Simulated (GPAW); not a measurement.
Runs of GPAW 26.7.0 on NaFeO3. Symmetry: Pm-3m, No. 221, cubic system. The conventional cell has a = 3.830 Å, b = 3.830 Å, c = 3.830 Å, α = 90.00°, β = 90.00°, γ = 90.00°. Fe (site symmetry m-3m) has 6 O at 1.92 Å as nearest neighbours. Around Na (site symmetry m-3m) lie 12 O at 2.71 Å. O (site symmetry 4/mmm) has 2 Fe at 1.92 Å as nearest neighbours. The cell comes from a database or a generator and needn't be the stable form of this composition.

```tsv
level	gap on the mesh (eV)	pressure (GPa)	moment (μB)	relaxed volume (Å³/atom)
PBEsol	none	-0.1	3.80	10.13
PBEsol+D3	none	-0.1	3.80	10.10
PBEsol+D4	none	-0.2	(b)	10.05
PBEsol+D3(BJ)	none	-0.3	(a)	9.99
PBEsol+D3(BJ)+ATM	none	-0.2	3.78	10.01
```

Alike in all rows: task relaxation of cell and atoms; potentials or basis PAW data sets generated in the run's folder for this functional, pw; spin collinear, ferromagnetic start; cell relaxed; k mesh 5 × 5 × 5; cutoff (eV) 800; smearing fermi-dirac 0.05 eV.

Problem. Estimate the missing entries.

Solution. (a) 3.77; (b) 3.79.

Caveats: each step starts from the last one's moments, so a moment once lost doesn't come back; the real-space grid changes only in steps as the cell moves; a cell with one magnetic atom can't hold antiferromagnetic order, which such compounds often take; semilocal functionals often make such compounds metallic where correlation or magnetic order opens a gap, which also shifts bond lengths; pairwise dispersion overbinds metals, which lowers pressure and volume (some runs).

A gap of «none» marks a metal or a gap under the smearing width.

Time and hardware: 5 timed runs behind this (inputs of 5 atoms) took 3.4 to 3.9 min of wall time each (median 3.5 min), on one thread of Intel Xeon Platinum 8259CL (Skylake/Cascade Lake). For example: PBEsol+D3(BJ) cell relaxation, 3.4 min; PBEsol+D3 cell relaxation, 3.5 min; PBEsol+D4 cell relaxation, 3.5 min; PBEsol cell relaxation, 3.9 min. Each time covers all that its run computed. The hosts were shared with other jobs, which can slow a run.
